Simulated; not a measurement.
**AlH₄NOSn: one molecule under many settings**

Aim: run AlH₄NOSn under a spread of inputs, and see what each costs and gives.

Computed with an electronic-structure code, Gaussian basis. Level: the settings change from run to run.

1 further run of the same task is left out (for a known fault of the program).

## Step 1: The relaxed structure

An earlier PBE0-D4 in a triple-zeta def2 set relaxation fixed the geometry. Sn takes a core potential in def2 sets; no spin-orbit term is included.

SMILES `[OH][SnH]1[NH][AlH]1`, 8 atoms, charge 0, spin multiplicity 1.

Atoms are counted from 1 here; the program's logs count them from 0.

Bond lengths: O1–Sn2 1.979 Å, O1–H5 0.960 Å, Sn2–N3 2.127 Å, Sn2–Al4 2.546 Å, Sn2–H6 1.712 Å, N3–Al4 1.739 Å, N3–H7 1.009 Å, Al4–H8 1.580 Å. Angles: Sn2–O1–H5 112.5°, O1–Sn2–N3 109.6°, O1–Sn2–Al4 124.0°, O1–Sn2–H6 98.0°, N3–Sn2–Al4 42.5°, N3–Sn2–H6 112.6°, Al4–Sn2–H6 135.0°, Sn2–N3–Al4 81.7°, Sn2–N3–H7 133.2°, Al4–N3–H7 145.1°, Sn2–Al4–N3 55.8°, Sn2–Al4–H8 160.0°, N3–Al4–H8 144.2°.

## Step 2: MP2/def2-mTZVPP

This run has finite nuclei, the search for lower states set to light.

in.yaml reads:

```yaml
crystal:
  periodic: [false, false, false]
  atoms:
    - {symbol: O, position_ang: [-0.363253, 1.806316, -1.444224]}
    - {symbol: Sn, position_ang: [0.043795, 0.993054, 0.313411]}
    - {symbol: N, position_ang: [0.760307, -0.990018, 0.033684]}
    - {symbol: Al, position_ang: [-0.646593, -1.363619, 0.986000]}
    - {symbol: H, position_ang: [-1.052362, 1.333595, -1.916467]}
    - {symbol: H, position_ang: [1.277831, 2.077655, 0.796197]}
    - {symbol: H, position_ang: [1.563805, -1.373812, -0.441243]}
    - {symbol: H, position_ang: [-1.491530, -2.540172, 1.616842]}
basis:
  gaussian: {orbitals: def2-mTZVPP, nuclear_model: gaussian}
hamiltonian: {xc: {name: HF}}
correlation: {method: mp2}
scf: {lower_state_search: light}
```

Command:

```bash
> dft run in.yaml --threads 2 --pin off --events-out ev --progress --plain --max-ram 4352MiB
```

Log:

```text
Functional definition: HF
  name "HF"
  cite "Fock, Z. Phys. 61, 126 (1930) doi:10.1007/BF01340294"
  parent pbe
  exchange = exact_x
  correlation = 0
1248 factors; integrals over basis functions are off by at most 7.5e-4 eV
mean field evaluation 1: about -15965.0283 eV, gradient 5.7e1 eV
mean field evaluation 2: about -15965.1017 eV, gradient 5.7e1 eV
mean field evaluation 4: about -15971.8431 eV, gradient 4.0e0 eV
mean field evaluation 8: about -15971.9332 eV, gradient 5.6e-1 eV
mean field -15971.93516018 eV, -586.9577909701 hartree, gradient 2.1e-6 eV, S^2 0.000000; 0 other end points of the search recorded, 0 dependent functions left out
11 core orbitals not correlated: weight in the atoms' cores, before any rotation towards them, 1.000 or more for the frozen orbitals, at most 0.000 for the correlated occupied ones
reference -15971.93516018 eV, -586.9577909701 hartree; 16, 16 occupied and 99, 99 virtual orbitals, 1248 factors
second order -16.90229325 eV of doubles, -0.00000000 eV of singles
Total energy: -15988.83745343 eV, -587.5789387903 hartree
```

Wall time 1.9 s (2 threads of Arm Neoverse V1, shared host).

## Step 3: wB97M-V/def2-TZVP

Options: a point charge of 1.00 e beside it.

Edit in.yaml of step 2 so:

```diff
@@ -12,5 +12,3 @@
 basis:
-  gaussian: {orbitals: def2-mTZVPP, nuclear_model: gaussian}
-hamiltonian: {xc: {name: HF}}
-correlation: {method: mp2}
-scf: {lower_state_search: light}
+  gaussian: {orbitals: def2-TZVP, point_charges: [{charge: 1.00, position_ang: [4.797, 0.322, -0.485]}]}
+hamiltonian: {xc: {name: wB97M-V}}
```

The command is unchanged.

Log:

```text
Functional definition: wB97M-V
  name "wB97M-V"
  cite "Mardirossian & Head-Gordon, J. Chem. Phys. 144, 214110 (2016) doi:10.1063/1.4952647"
  cite "Becke, J. Chem. Phys. 107, 8554 (1997) doi:10.1063/1.475007"
  cite "Vydrov & Van Voorhis, J. Chem. Phys. 133, 244103 (2010) doi:10.1063/1.3521275"
  # Of w^i u^j: cxij and so on, Table III.
  parameter omega = 0.3/bohr
  parameter cx = 0.15
  parameter cx01 = 1.007
  parameter cx10 = 0.259
  parameter css00 = 0.443
  parameter css04 = -1.437
  parameter css10 = -4.535
  parameter css20 = -3.390
  parameter css43 = 4.278
  parameter cos00 = 1.000
  parameter cos10 = 1.358
  parameter cos20 = 2.924
  parameter cos21 = -8.812
  parameter cos60 = -1.390
  parameter cos61 = 9.142
  parameter b = 6.0
  parameter c = 0.01
  gx(w, u) = 1 - cx + cx01*u + cx10*w
  gss(w, u) = css00 + css04*u^4 + css10*w + css20*w^2 + css43*w^4*u^3
  gos(w, u) = cos00 + cos10*w + (cos20 + cos21*u)*w^2 + (cos60 + cos61*u)*w^6
  exchange = spin_sum(e_x_unif_sr(omega)*gx(b97_w, b97_u_x)) + cx*exact_x_sr(omega) + exact_x_lr(omega)
  correlation = spin_sum(e_c_pw_mod_same_spin*gss(b97_w, b97_u_same))
      + integral(e_c_pw_mod_opposite_spin*gos(b97_w_opposite, b97_u_opposite)) + vv10(b, c)
1173 factors; their error is unknown
288 factors; integrals over basis functions are off by at most 1.1e-5 eV
mean field evaluation 1: about -16016.7720 eV, gradient 8.2e1 eV
mean field evaluation 2: about -16001.1615 eV, gradient 1.2e2 eV
mean field evaluation 4: about -16029.7350 eV, gradient 4.6e0 eV
mean field evaluation 8: about -16029.7809 eV, gradient 1.2e-1 eV
mean field evaluation 16: about -16029.8306 eV, gradient 1.7e-4 eV
mean field -16029.83059907 eV, -589.0854091065 hartree, gradient 5.2e-5 eV, S^2 0.000000; 0 other end points of the search recorded, 0 dependent functions left out
reference -16029.83066178 eV, -589.0854114108 hartree; 27, 27 occupied and 146, 146 virtual orbitals, 1173 factors
Total energy: -16029.83066178 eV, -589.0854114108 hartree
```

Run time: 12 s. Hardware: 2 threads of Arm Neoverse V1, shared host; peak memory 0.41 GiB.

## Step 4: BHLYP/def2-SVP

This run has D4 dispersion.

Edit in.yaml of step 3 so:

```diff
@@ -12,3 +12,3 @@
 basis:
-  gaussian: {orbitals: def2-TZVP, point_charges: [{charge: 1.00, position_ang: [4.797, 0.322, -0.485]}]}
-hamiltonian: {xc: {name: wB97M-V}}
+  gaussian: {orbitals: def2-SVP}
+hamiltonian: {xc: {name: BHLYP}, dispersion: d4}
```

The command is unchanged.

Log:

```text
Functional definition: BHLYP
  name "BHLYP"
  cite "Becke, J. Chem. Phys. 98, 1372 (1993) doi:10.1063/1.464304"
  cite "Becke, Phys. Rev. A 38, 3098 (1988) doi:10.1103/PhysRevA.38.3098"
  cite "Lee, Yang & Parr, Phys. Rev. B 37, 785 (1988) doi:10.1103/PhysRevB.37.785"
  parameter a = 0.5
  exchange = (1 - a)*b88_x + a*exact_x
  correlation = lyp_c
978 factors; integrals over basis functions are off by at most 9.7e-4 eV
mean field evaluation 1: about -16010.5371 eV, gradient 7.2e1 eV
mean field evaluation 2: about -15985.9898 eV, gradient 1.2e2 eV
mean field evaluation 4: about -16021.0222 eV, gradient 8.3e0 eV
mean field evaluation 8: about -16021.4230 eV, gradient 2.5e-1 eV
mean field evaluation 16: about -16021.4232 eV, gradient 3.8e-4 eV
mean field -16021.42319241 eV, -588.7764426102 hartree, gradient 3.2e-5 eV, S^2 0.000000; 0 other end points of the search recorded, 0 dependent functions left out
reference -16021.42337444 eV, -588.7764492997 hartree; 27, 27 occupied and 65, 65 virtual orbitals, 978 factors
Total energy: -16021.67839622 eV, -588.7858211774 hartree
```

Run time: 2.2 s. Hardware: 2 threads of Arm Neoverse V1, shared host.

## Step 5: wPBEh/def2-mTZVPP

Options: atoms shaken by 0.08 Å, high accuracy.

in.yaml reads:

```yaml
crystal:
  periodic: [false, false, false]
  atoms:
    - {symbol: O, position_ang: [-0.360770, 1.887202, -1.330700]}
    - {symbol: Sn, position_ang: [-0.105936, 1.017810, 0.363529]}
    - {symbol: N, position_ang: [0.896188, -0.923708, 0.016773]}
    - {symbol: Al, position_ang: [-0.556467, -1.303869, 0.733669]}
    - {symbol: H, position_ang: [-1.058859, 1.262584, -2.061516]}
    - {symbol: H, position_ang: [1.198210, 2.204932, 0.792969]}
    - {symbol: H, position_ang: [1.539563, -1.445406, -0.395079]}
    - {symbol: H, position_ang: [-1.667987, -2.454287, 1.559390]}
basis:
  gaussian: {orbitals: def2-mTZVPP}
hamiltonian: {xc: {name: wPBEh}}
accuracy: high
output: {forces: true}
```

Launched as before.

Log:

```text
Functional definition: wPBEh
  name "wPBEh"
  cite "Heyd, Scuseria & Ernzerhof, J. Chem. Phys. 118, 8207 (2003) doi:10.1063/1.1564060"
  cite "Krukau, Vydrov, Izmaylov & Scuseria, J. Chem. Phys. 125, 224106 (2006) doi:10.1063/1.2404663"
  cite "Heyd & Scuseria, J. Chem. Phys. 120, 7274 (2004) doi:10.1063/1.1668634"
  cite "Ernzerhof & Perdew, J. Chem. Phys. 109, 3313 (1998) doi:10.1063/1.476928"
  cite "Perdew, Burke & Ernzerhof, Phys. Rev. Lett. 77, 3865 (1996) doi:10.1103/PhysRevLett.77.3865"
  parent pbe
  parameter a = 0.25
  parameter omega = 0.11/bohr
  exchange = wpbe_x - a*pbe_x_sr(omega) + a*exact_x_sr(omega)
  correlation = pbe_c
2619 factors; integrals over basis functions are off by at most 2.0e-8 eV
121 factors; integrals over basis functions are off by at most 2.0e-9 eV
mean field evaluation 1: about -16006.6723 eV, gradient 9.5e1 eV
mean field evaluation 2: about -15860.8960 eV, gradient 2.2e2 eV
mean field evaluation 4: about -16021.5878 eV, gradient 3.4e1 eV
mean field evaluation 8: about -16024.0053 eV, gradient 7.0e-1 eV
mean field evaluation 16: about -16024.1214 eV, gradient 1.6e-4 eV
mean field -16024.12138561 eV, -588.8755993816 hartree, gradient 3.7e-8 eV, S^2 0.000000; 0 other end points of the search recorded, 0 dependent functions left out
the calculation of the forces begins
reference -16024.12139054 eV, -588.8755995628 hartree; 27, 27 occupied and 99, 99 virtual orbitals, 2619 factors
Total energy: -16024.12139054 eV, -588.8755995628 hartree
Atom 0 at    -0.360770     1.887202    -1.330700 Å, force    -3.816097    -2.247273    -5.255506 eV/Å
Atom 1 at    -0.105936     1.017810     0.363529 Å, force     2.068280     1.761647     0.989417 eV/Å
Atom 2 at     0.896188    -0.923708     0.016773 Å, force    -2.331536     2.599172     1.389028 eV/Å
Atom 3 at    -0.556467    -1.303869     0.733669 Å, force    -3.683590    -3.371723     2.672159 eV/Å
Atom 4 at    -1.058859     1.262584    -2.061516 Å, force     3.377886     3.066500     3.588761 eV/Å
Atom 5 at     1.198210     2.204932     0.792969 Å, force    -0.842334    -0.686525     0.048027 eV/Å
Atom 6 at     1.539563    -1.445406    -0.395079 Å, force     4.005725    -2.229732    -2.416700 eV/Å
Atom 7 at    -1.667987    -2.454287     1.559390 Å, force     1.221667     1.107933    -1.015185 eV/Å
Dipole moment:    -0.292649    -0.447175     0.063834 e Å
```

It took 13 s on 2 threads of Arm Neoverse V1, shared host; peak memory 0.59 GiB.

Largest force 6.873 eV/Å, dipole 2.59 D.

## Step 6: CCSD(T)/def2-SVP

in.yaml reads:

```yaml
crystal:
  periodic: [false, false, false]
  atoms:
    - {symbol: O, position_ang: [-0.363253, 1.806316, -1.444224]}
    - {symbol: Sn, position_ang: [0.043795, 0.993054, 0.313411]}
    - {symbol: N, position_ang: [0.760307, -0.990018, 0.033684]}
    - {symbol: Al, position_ang: [-0.646593, -1.363619, 0.986000]}
    - {symbol: H, position_ang: [-1.052362, 1.333595, -1.916467]}
    - {symbol: H, position_ang: [1.277831, 2.077655, 0.796197]}
    - {symbol: H, position_ang: [1.563805, -1.373812, -0.441243]}
    - {symbol: H, position_ang: [-1.491530, -2.540172, 1.616842]}
basis:
  gaussian: {orbitals: def2-SVP}
hamiltonian: {xc: {name: HF}}
correlation: {method: ccsd_t}
```

Same command.

Log:

```text
Functional definition: HF
  name "HF"
  cite "Fock, Z. Phys. 61, 126 (1930) doi:10.1007/BF01340294"
  parent pbe
  exchange = exact_x
  correlation = 0
978 factors; integrals over basis functions are off by at most 9.7e-4 eV
mean field evaluation 1: about -15958.8370 eV, gradient 5.3e1 eV
mean field evaluation 2: about -15958.8522 eV, gradient 5.3e1 eV
mean field evaluation 4: about -15965.1099 eV, gradient 3.8e0 eV
mean field evaluation 8: about -15965.1814 eV, gradient 3.9e-1 eV
mean field evaluation 16: about -15965.0895 eV, gradient 3.8e0 eV
mean field -15965.18267081 eV, -586.7096415626 hartree, gradient 6.9e-6 eV, S^2 0.000000; 0 other end points of the search recorded, 0 dependent functions left out
11 core orbitals not correlated: weight in the atoms' cores, before any rotation towards them, 1.000 or more for the frozen orbitals, at most 0.000 for the correlated occupied ones
reference -15965.18267081 eV, -586.7096415626 hartree; 16, 16 occupied and 65, 65 virtual orbitals, 978 factors
second order -14.56213044 eV of doubles, -0.00000000 eV of singles
cycle   1  -14.72554804 eV  change   -1.6e-1 eV  update   1.3e-1
cycle   2  -15.19987928 eV  change   -4.7e-1 eV  update   4.2e-2
cycle   3  -15.36073481 eV  change   -1.6e-1 eV  update   2.6e-2
cycle   4  -15.35390787 eV  change    6.8e-3 eV  update   7.2e-3
cycle   5  -15.34986071 eV  change    4.0e-3 eV  update   3.7e-3
cycle   6  -15.35091131 eV  change   -1.1e-3 eV  update   1.5e-3
cycle   7  -15.35063335 eV  change    2.8e-4 eV  update   5.5e-4
cycle   8  -15.35044486 eV  change    1.9e-4 eV  update   2.2e-4
cycle   9  -15.35047347 eV  change   -2.9e-5 eV  update   9.0e-5
cycle  10  -15.35051830 eV  change   -4.5e-5 eV  update   3.0e-5
cycle  11  -15.35049043 eV  change    2.8e-5 eV  update   1.4e-5
perturbative correction -0.50681934 eV, -0.0186252674 hartree
Total energy: -15981.03998058 eV, -587.2923869485 hartree
```

Wall time 7 s (2 threads of Arm Neoverse V1, shared host).

T1 0.017.

[end of part 1 of 2]
